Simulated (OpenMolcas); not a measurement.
# Tc⁵⁺ among point charges: CASSCF and CASPT2 levels and susceptibility

Aim: the splitting of the states of Tc⁵⁺ in the field of 2 point charges, its lowest levels with spin-orbit coupling and its magnetic susceptibility.

Method: state-averaged CASSCF and CASPT2, spin-orbit coupling by RASSI with atomic mean-field integrals. Code: OpenMolcas 26.06.

## (1) The atom as given

* Species: Tc⁵⁺ (technetium, Z = 43, 38 electrons)
* Basis: ANO-RCC-VDZP [6s5p3d1f], 43 functions
* Scalar Hamiltonian: DKH2, point nucleus
* Inactive shells: 1s 2s 2p 3s 3p 3d 4s 4p
* Active space: 2 electrons in 5 orbitals (4d)
* Some configurations of this space: 4d²
* Orbitals: optimised for each spin and parity, averaged over all roots

The outer shells:

4d2
```
4d [↑ ][↑ ][  ][  ][  ]
```

The ion sits among 2 point charges of -1.5 e arranged as a linear pair (D∞h), 2.04 Å from the ion.

The work runs as a chain of OpenMolcas steps in one folder; each step below is one input file. Labels, J, g values, rates, χT and fits are worked out afterwards by a script from the matrices that RASSI stores. The input lists half of the charges; inversion (Group=XYZ) makes the rest.

## (2) GATEWAY and SEWARD: basis and integrals

File a.inp:

```
&GATEWAY
Coord
1

Tc 0.0 0.0 0.0
Basis=ANO-RCC-VDZP
Group=XYZ
NoMove
AngMom=0.0 0.0 0.0
AMFI
XField
1 Angstrom 0
0.000000 0.000000 2.040000 -1.500000
&SEWARD
```

Started as:

```bash
$ OMP_NUM_THREADS=1 MOLCAS_MEM=1689 MOLCAS_PROJECT=a pymolcas a.inp > a.log
```

Log:

```text
Basis set label: TC.ANO-RCC...6S5P3D1F.

      Electronic valence basis set:
      ------------------
      Associated Effective Charge  43.000000 au
      Associated Actual Charge     43.000000 au
      Nuclear Model: Point charge

      Shell  nPrim  nBasis  Cartesian Spherical Contaminant
         s      21       6        X
         p      18       5        X
         d      13       3                 X
         f       6       1                 X
                  Relativistic Douglas-Kroll-Hess integrals:
                    - DKH order of Hamiltonian: 2
                    - DKH order of Properties : 0
                  Atomic mean-field integrals
```

## (3) CASSCF: triplets of even parity, 10 roots

File a.inp:

```
&RASSCF
FileOrb=start.orb
Symmetry=1
Spin=3
nActEl=2 0 0
Inactive=9 9
Ras2=5 0
CIRoot=10 10 1
SDav=10
CIMx=300
Iter=120 100
PrWF=0.3
OrbListing=Nothing
MaxOrb=0
>>> COPY $Project.JobIph JOB001
```

Started as:

```bash
$ OMP_NUM_THREADS=1 MOLCAS_MEM=1689 MOLCAS_PROJECT=a pymolcas a.inp > a.log
```

start.orb holds the contracted functions of the basis, ordered by shell, or the orbitals of the step before.

Log (excerpt; [...] marks lines left out):

```text
[...]
      Number of active orbitals                  5
[...]
      Spin quantum number                      1.0
[...]
      Active orbitals                            5   0
[...]
      Number of CSFs                            10
      Number of root(s) required                10
[...]
      Convergence after  7 iterations
[...]
      Natural orbitals and occupation numbers for root  1
      sym 1:   0.818466   0.181534  -0.000000   0.181534   0.818466
      Natural orbitals and occupation numbers for root  2
      sym 1:   0.500000   0.500000   0.000000   0.500000   0.500000
      Natural orbitals and occupation numbers for root  3
      sym 1:   0.500000   0.500000  -0.000000   0.500000   0.500000
::    RASSCF root number  1 Total energy:  -4280.99252507
::    RASSCF root number  2 Total energy:  -4280.99124110
::    RASSCF root number  3 Total energy:  -4280.99124110
[...]
::    RASSCF root number  7 Total energy:  -4280.96562179
::    RASSCF root number  8 Total energy:  -4280.92624581
::    RASSCF root number  9 Total energy:  -4280.87607730
::    RASSCF root number 10 Total energy:  -4280.87607730
```

## (4) Reference wave functions, singlets of even parity, 15 roots

File a.inp:

```
&RASSCF
FileOrb=start.orb
Symmetry=1
Spin=1
nActEl=2 0 0
Inactive=9 9
Ras2=5 0
CIRoot=15 15 1
SDav=15
CIMx=300
Iter=120 100
PrWF=0.3
OrbListing=Nothing
MaxOrb=0
>>> COPY $Project.JobIph JOB002
```

Log (excerpt; [...] marks lines left out):

```text
[...]
      Number of active orbitals                  5
[...]
      Spin quantum number                      0.0
[...]
      Active orbitals                            5   0
[...]
      Number of CSFs                            15
      Number of root(s) required                15
[...]
      Convergence after  6 iterations
[...]
      Natural orbitals and occupation numbers for root  1
      sym 1:   0.818496   0.096879   0.133064   0.133064   0.818496
      Natural orbitals and occupation numbers for root  2
      sym 1:   1.000000   0.000000  -0.000000   0.000000   1.000000
      Natural orbitals and occupation numbers for root  3
      sym 1:   1.000000  -0.000000  -0.000000  -0.000000   1.000000
::    RASSCF root number  1 Total energy:  -4280.94785819
::    RASSCF root number  2 Total energy:  -4280.94611394
::    RASSCF root number  3 Total energy:  -4280.94611394
[...]
::    RASSCF root number 12 Total energy:  -4280.84264176
::    RASSCF root number 13 Total energy:  -4280.84264176
::    RASSCF root number 14 Total energy:  -4280.83680563
::    RASSCF root number 15 Total energy:  -4280.74148996
```

## (5) RASSI: spin-orbit coupling between the states

File a.inp:

```
&RASSI
NrOfJobIphs=2 10 15
1 2 3 4 5 6 7 8 9 10
1 2 3 4 5 6 7 8 9 10 11 12 13 14 15
IphNames
JOB001
JOB002
EJob
SpinOrbit
DIPRint=1.0
SOCoupling=1000.0
Subsets=2
Property=9
'ANGMOM' 1 'ANGMOM' 2 'ANGMOM' 3 'MLTPL  1' 1 'MLTPL  1' 2 'MLTPL  1' 3
'AMFI' 1 'AMFI' 2 'AMFI' 3
SOProperty=3
'ANGMOM' 1 'ANGMOM' 2 'ANGMOM' 3
```

Log:

```text
SPIN-FREE ENERGIES:
  (Shifted by EMIN (a.u.) =      -4280.9925250695)

 SF State       Relative EMIN(au)   Rel lowest level(eV)    D:o, cm**(-1)      L_eff

     1             0.0000000000        0.0000000000              0.0000         2.4
     2             0.0012839714        0.0349386422            281.7992         3.0
     3             0.0012839714        0.0349386422            281.7992         3.0
     4             0.0158751479        0.4319847826           3484.1922         2.8
     5             0.0158751479        0.4319847826           3484.1922         2.8
     6             0.0269032787        0.7320755077           5904.5872         3.0
     7             0.0269032787        0.7320755077           5904.5872         3.0
    11             0.0446668819        1.2154477747           9803.2474         2.1
    12             0.0464111277        1.2629111214          10186.0651         4.0
    13             0.0464111277        1.2629111214          10186.0651         4.0
    14             0.0601974467        1.6380559737          13211.8124         2.2
    15             0.0601974467        1.6380559737          13211.8124         2.2
     8             0.0662792571        1.8035504648          14546.6155         2.0
    16             0.0869655819        2.3664540399          19086.7390         4.0
    17             0.0869655819        2.3664540399          19086.7390         4.0
    18             0.0885593915        2.4098238069          19436.5398         2.1
    19             0.0885593915        2.4098238069          19436.5398         2.1
    10             0.1164477736        3.1687053440          25557.3322         1.3
     9             0.1164477736        3.1687053440          25557.3322         1.3
    20             0.1226425052        3.3372725795          26916.9186         3.9
    21             0.1226425052        3.3372725795          26916.9186         3.9
    22             0.1498833098        4.0785326344          32895.5842         3.9
    23             0.1498833098        4.0785326344          32895.5842         3.9
    24             0.1557194394        4.2373418121          34176.4666         3.8
    25             0.2510351070        6.8310132568          55095.8376         0.6
     Dipole printing threshold changed to   1.00000000E+00
Eigenvalues of complex Hamiltonian:
   -----------------------------------
  (Shifted by EMIN (a.u.) =      -4280.9925250695)

 SO State       Relative EMIN(au)   Rel lowest level(eV)    D:o, cm**(-1)     J-value

     1            -0.0076970462        0.0000000000              0.0000         1.3
     2            -0.0076970462        0.0000000000              0.0000         1.3
     3            -0.0054471775        0.0612220448            493.7891         2.0
     4            -0.0017683693        0.1613275173           1301.1942         2.2
     5            -0.0017683693        0.1613275173           1301.1942         2.2
     6             0.0005810324        0.2252579930           1816.8282         1.6
     7             0.0005810324        0.2252579930           1816.8282         1.6
     8             0.0083728671        0.4372846164           3526.9383         1.6
     9             0.0083728671        0.4372846164           3526.9383         1.6
    10             0.0121348604        0.5396536710           4352.6004         2.5
    11             0.0121348604        0.5396536710           4352.6004         2.5
    12             0.0133244749        0.5720247296           4613.6906         2.8
    13             0.0158348314        0.6403350097           5164.6502         2.3
    14             0.0158348314        0.6403350097           5164.6502         2.3
    15             0.0162315848        0.6511312214           5251.7275         3.3
    16             0.0251746881        0.8944854589           7214.5118         3.2
    17             0.0251746881        0.8944854589           7214.5118         3.2
    18             0.0296021935        1.0149640176           8186.2369         3.2
    19             0.0296021935        1.0149640176           8186.2369         3.2
    20             0.0323033541        1.0884663417           8779.0731         2.7
    21             0.0323033541        1.0884663417           8779.0731         2.7
    22             0.0462988906        1.4693042920          11850.7383         2.1
    23             0.0471196931        1.4916394660          12030.8837         1.6
    24             0.0471196931        1.4916394660          12030.8837         1.6
    25             0.0587820328        1.8089878966          14590.4714         2.2
    26             0.0587820328        1.8089878966          14590.4714         2.2
    27             0.0660108424        2.0056938252          16177.0117         2.3
    28             0.0690435406        2.0882177478          16842.6120         2.0
    29             0.0690435406        2.0882177478          16842.6120         2.0
    30             0.0874377732        2.5887503173          20879.6794         2.9
    31             0.0874377732        2.5887503173          20879.6794         2.9
    32             0.0877215085        2.5964711479          20941.9521         1.2
    33             0.0877215085        2.5964711479          20941.9521         1.2
    34             0.1136123542        3.3009969483          26624.3359         1.6
    35             0.1138291190        3.3068954198          26671.9103         1.3
    36             0.1167218058        3.3856094373          27306.7817         1.7
    37             0.1167218058        3.3856094373          27306.7817         1.7
    38             0.1187124804        3.4397784527          27743.6842         2.3
    39             0.1187124804        3.4397784527          27743.6842         2.3
    40             0.1249099673        3.6084206636          29103.8754         2.8
    41             0.1249099673        3.6084206636          29103.8754         2.8
Weights of the five most important spin-orbit-free states for each spin-orbit state.

 SO State  Total energy (au)           Spin-free states, spin, and weights
 -------------------------------------------------------------------------------------------------------
    1        -0.007697       2 1.0  0.4865    3 1.0  0.4865    6 1.0  0.0145    7 1.0  0.0060   19 0.0  0.0053
    2        -0.007697       3 1.0  0.4865    2 1.0  0.4865    7 1.0  0.0145    6 1.0  0.0060   18 0.0  0.0053
    3        -0.005447       1 1.0  0.7970    4 1.0  0.0818    5 1.0  0.0818   11 0.0  0.0389    8 1.0  0.0003
    4        -0.001768       1 1.0  0.8914    4 1.0  0.0932    5 1.0  0.0080    7 1.0  0.0033    6 1.0  0.0033
    5        -0.001768       1 1.0  0.8914    5 1.0  0.0932    4 1.0  0.0080    7 1.0  0.0033    6 1.0  0.0033
    6         0.000581       3 1.0  0.9798    7 1.0  0.0099    6 1.0  0.0099   17 0.0  0.0004   16 0.0  0.0001
    7         0.000581       2 1.0  0.9798    7 1.0  0.0099    6 1.0  0.0099   16 0.0  0.0004   17 0.0  0.0001
    8         0.008373       2 1.0  0.4909    3 1.0  0.4909   13 0.0  0.0091   12 0.0  0.0091    1 1.0  0.0000
    9         0.008373       3 1.0  0.4909    2 1.0  0.4909   12 0.0  0.0091   13 0.0  0.0091    1 1.0  0.0000
   10         0.012135       5 1.0  0.5799    6 1.0  0.1433    7 1.0  0.1433    1 1.0  0.0948   14 0.0  0.0307
   11         0.012135       4 1.0  0.5799    7 1.0  0.1433    6 1.0  0.1433    1 1.0  0.0948   15 0.0  0.0307
   12         0.013324       5 1.0  0.5000    4 1.0  0.5000   10 1.0  0.0000    9 1.0  0.0000    2 1.0  0.0000
```

These steps took 5.8 s in all on 1 thread, shared host.

States without spin-orbit coupling:

| state | degeneracy | E (cm-1) | free-ion L (%) |
| --- | --- | --- | --- |
| 3Sigma | 1 | 0 | F (62) |
| 3Phi | 2 | 282 | F (100) |
| 3Pi | 2 | 3484 | F (88) |
| 3Delta | 2 | 5905 | F (100) |
| 1Sigma | 1 | 9803 | D (88) |
| 1Gamma | 2 | 10186 | G (100) |
| 1Pi | 2 | 13212 | D (93) |
| 3Sigma | 1 | 14547 | P (62) |
| 1Phi | 2 | 19087 | G (100) |
| 1Delta | 2 | 19437 | D (96) |
| 3Pi | 2 | 25557 | P (88) |
| 1Delta | 2 | 26917 | G (96) |
| 1Pi | 2 | 32896 | G (93) |
| 1Sigma | 1 | 34176 | G (92) |
| 1Sigma | 1 | 55096 | S (89) |

With spin-orbit coupling:

| E (cm-1) | Degeneracy | 2S+1 | g |
| --- | --- | --- | --- |
| 0.0 | 2 | 3 | 0.00 0.00 2.05 |
| 493.8 | 1 | 3 |  |
| 1301 | 2 | 3 | 0.00 0.00 3.77 |
| 1817 | 2 | 3 | 0.00 0.00 6.04 |
| 3527 | 2 | 3 | 0.00 0.00 9.97 |
| 4353 | 2 | 3 | 0.00 0.00 1.62 |
| 4614 | 1 | 3 |  |
| 5165 | 2 | 3 | 0.00 0.00 5.63 |
| 5252 | 1 | 3 |  |
| 7215 | 2 | 3 | 0.00 0.00 0.63 |
| 8186 | 2 | 3 | 0.00 0.00 4.32 |
| 8779 | 2 | 3 | 0.00 0.00 7.95 |
| 11851 | 1 | 1 |  |
| 12031 | 2 | 1 | 0.00 0.00 8.04 |
| 14590 | 2 | 1 | 0.00 0.00 2.54 |
| 16177 | 1 | 3 |  |
| 16843 | 2 | 3 | 0.00 0.00 3.42 |
| 20880 | 2 | 1 | 0.00 0.00 6.01 |
| 20942 | 2 | 1 | 0.00 0.00 4.09 |
| 26624 | 1 | 3 |  |
| 26672 | 1 | 3 |  |
| 27307 | 2 | 3 | 0.00 0.00 2.01 |
| 27744 | 2 | 3 | 0.00 0.00 5.27 |
| 29104 | 2 | 1 | 0.00 0.00 4.63 |

Principal g values are given for doublets only; a zero marks a field direction without first-order Zeeman splitting.

Powder χT (cm³ K/mol): 0.13 at 2 K, 0.13 at 5 K, 0.14 at 10 K, 0.14 at 20 K, 0.15 at 50 K, 0.17 at 100 K, 0.19 at 150 K, 0.20 at 200 K, 0.22 at 250 K, 0.24 at 300 K.

## (6) CASPT2: IPEA 0.25, imaginary shift 0.1 (closed shells correlated: 4s 4p)

File a.inp:

```
>>> COPY JOB001 $Project.JobIph
&CASPT2
Multistate=10 1 2 3 4 5 6 7 8 9 10
NoMult
Frozen=8 6
IPEA=0.25
Imaginary=0.1
MaxIter=60
WThr=0.0 0.3 0.05
PrWF=0.5
NoMix
>>> COPY JOB002 $Project.JobIph
&CASPT2
Multistate=15 1 2 3 4 5 6 7 8 9 10 11 12 13 14 15
NoMult
Frozen=8 6
IPEA=0.25
Imaginary=0.1
MaxIter=60
WThr=0.0 0.3 0.05
PrWF=0.5
NoMix
```

Log (excerpt; [...] marks lines left out):

```text
[...]
      Active orbitals                            5   0
[...]
      E2 (Variational):          -0.1719515508
      Total energy:           -4281.1644766203
[...]
::    CASPT2 Root  1     Total energy:  -4281.16447662
::    CASPT2 Root  2     Total energy:  -4281.16066371
[...]
::    CASPT2 Root 12     Total energy:  -4281.01782793
::    CASPT2 Root 13     Total energy:  -4281.01782794
::    CASPT2 Root 14     Total energy:  -4281.01397703
::    CASPT2 Root 15     Total energy:  -4280.93463258
```

This run: 1.8 s of run time, 1 thread, shared host.

SS-CASPT2: lowest energy less the reference's lowest, -0.1720 hartree; reference weights 0.959 to 0.967.

States without spin-orbit coupling:

| state | degeneracy | E (cm-1) | free-ion L (%) |
| --- | --- | --- | --- |
| 3Sigma | 1 | 0 | F (62) |
| 3Phi | 2 | 837 | F (100) |
| 3Pi | 2 | 3707 | F (88) |
| 3Delta | 2 | 6955 | F (100) |
| 1Sigma | 1 | 8435 | D (88) |
| 1Gamma | 2 | 9736 | G (100) |
| 1Pi | 2 | 11728 | D (93) |
| 3Sigma | 1 | 14070 | P (62) |
| 1Delta | 2 | 17977 | D (96) |
| 1Phi | 2 | 18000 | G (100) |
| 3Pi | 2 | 24415 | P (88) |
| 1Delta | 2 | 25989 | G (96) |
| 1Pi | 2 | 32186 | G (93) |
| 1Sigma | 1 | 33031 | G (92) |
| 1Sigma | 1 | 50445 | S (89) |

With spin-orbit coupling:

| E (cm-1) | Degeneracy | 2S+1 | g |
| --- | --- | --- | --- |
| 0 | 1 | 3 |  |
| 85 | 2 | 3 | 0.00 0.00 2.05 |
| 860 | 2 | 3 | 0.00 0.00 3.81 |
| 1910 | 2 | 3 | 0.00 0.00 6.03 |
| 3590 | 2 | 3 | 0.00 0.00 9.96 |
| 4210 | 2 | 3 | 0.00 0.00 1.80 |
| 4370 | 1 | 3 |  |
| 4970 | 1 | 3 |  |
| 5040 | 2 | 3 | 0.00 0.00 5.76 |
| 7580 | 2 | 3 | 0.00 0.00 0.44 |
| 8620 | 2 | 3 | 0.00 0.00 4.20 |
| 9330 | 2 | 3 | 0.00 0.00 7.95 |
| 10090 | 1 | 1 |  |
| 11130 | 2 | 1 | 0.00 0.00 8.05 |
| 12930 | 2 | 1 | 0.00 0.00 2.27 |
| 15220 | 1 | 3 |  |
| 15690 | 2 | 3 | 0.00 0.00 3.68 |
| 19060 | 2 | 1 | 0.00 0.00 4.08 |
| 19350 | 2 | 1 | 0.00 0.00 6.02 |
| 25000 | 1 | 3 |  |
| 25060 | 1 | 3 |  |
| 25700 | 2 | 3 | 0.00 0.00 2.01 |
| 26190 | 2 | 3 | 0.00 0.00 5.41 |
| 27650 | 2 | 1 | 0.00 0.00 4.50 |

Powder χT (cm³ K/mol): 0.00 at 2 K, 0.00 at 5 K, 0.00 at 10 K, 0.01 at 20 K, 0.04 at 50 K, 0.09 at 100 K, 0.13 at 150 K, 0.15 at 200 K, 0.18 at 250 K, 0.21 at 300 K.

## (7) The methods side by side

A. CASSCF
B. SS-CASPT2, IPEA 0.25, imaginary shift 0.1 (closed shells correlated: 4s 4p)

| method | ground state | first state of that spin (cm-1) | first gap with spin-orbit (cm-1) | χT at 300 K |
| --- | --- | --- | --- | --- |
| A | 3Sigma | 3Phi 281.8 | 493.8 | 0.24 |
| B | 3Sigma | 3Phi 836.8 | 84.5 | 0.21 |

## (8) Summary of results

| quantity | value |
| --- | --- |
| method | SS-CASPT2, IPEA 0.25, imaginary shift 0.1 (closed shells correlated: 4s 4p) |
| spin-free ground state | 3Sigma, 1-fold in its orbital part |
| first state of the same spin within the active space | 3Phi at 837 cm⁻¹ |
| lowest level | 1-fold |
| next level | 84.5 cm⁻¹ |
| χT at 300 K | 0.21 cm³ K/mol |
| effective moment at 300 K | 1.28 μB |

Cost by method:

| method | time of its own steps | time with the reference |
| --- | --- | --- |
| A. CASSCF | 5.8 s | 5.8 s |
| B. SS-CASPT2, IPEA 0.25, imaginary shift 0.1, +4s 4p | 1.8 s | 7.6 s |

Times are of one thread on a shared host.

What this shows: The spin-free ground state (3Sigma) comes to 62 % from free-ion F terms and keeps the highest spin of the shell. χT at 300 K is 0.21, against 1.00 cm³ K/mol for the spin alone, so spin-orbit coupling lowers it. The field of point charges can differ much from that of real complexes. This is an electrostatic model: the charges have no orbitals.
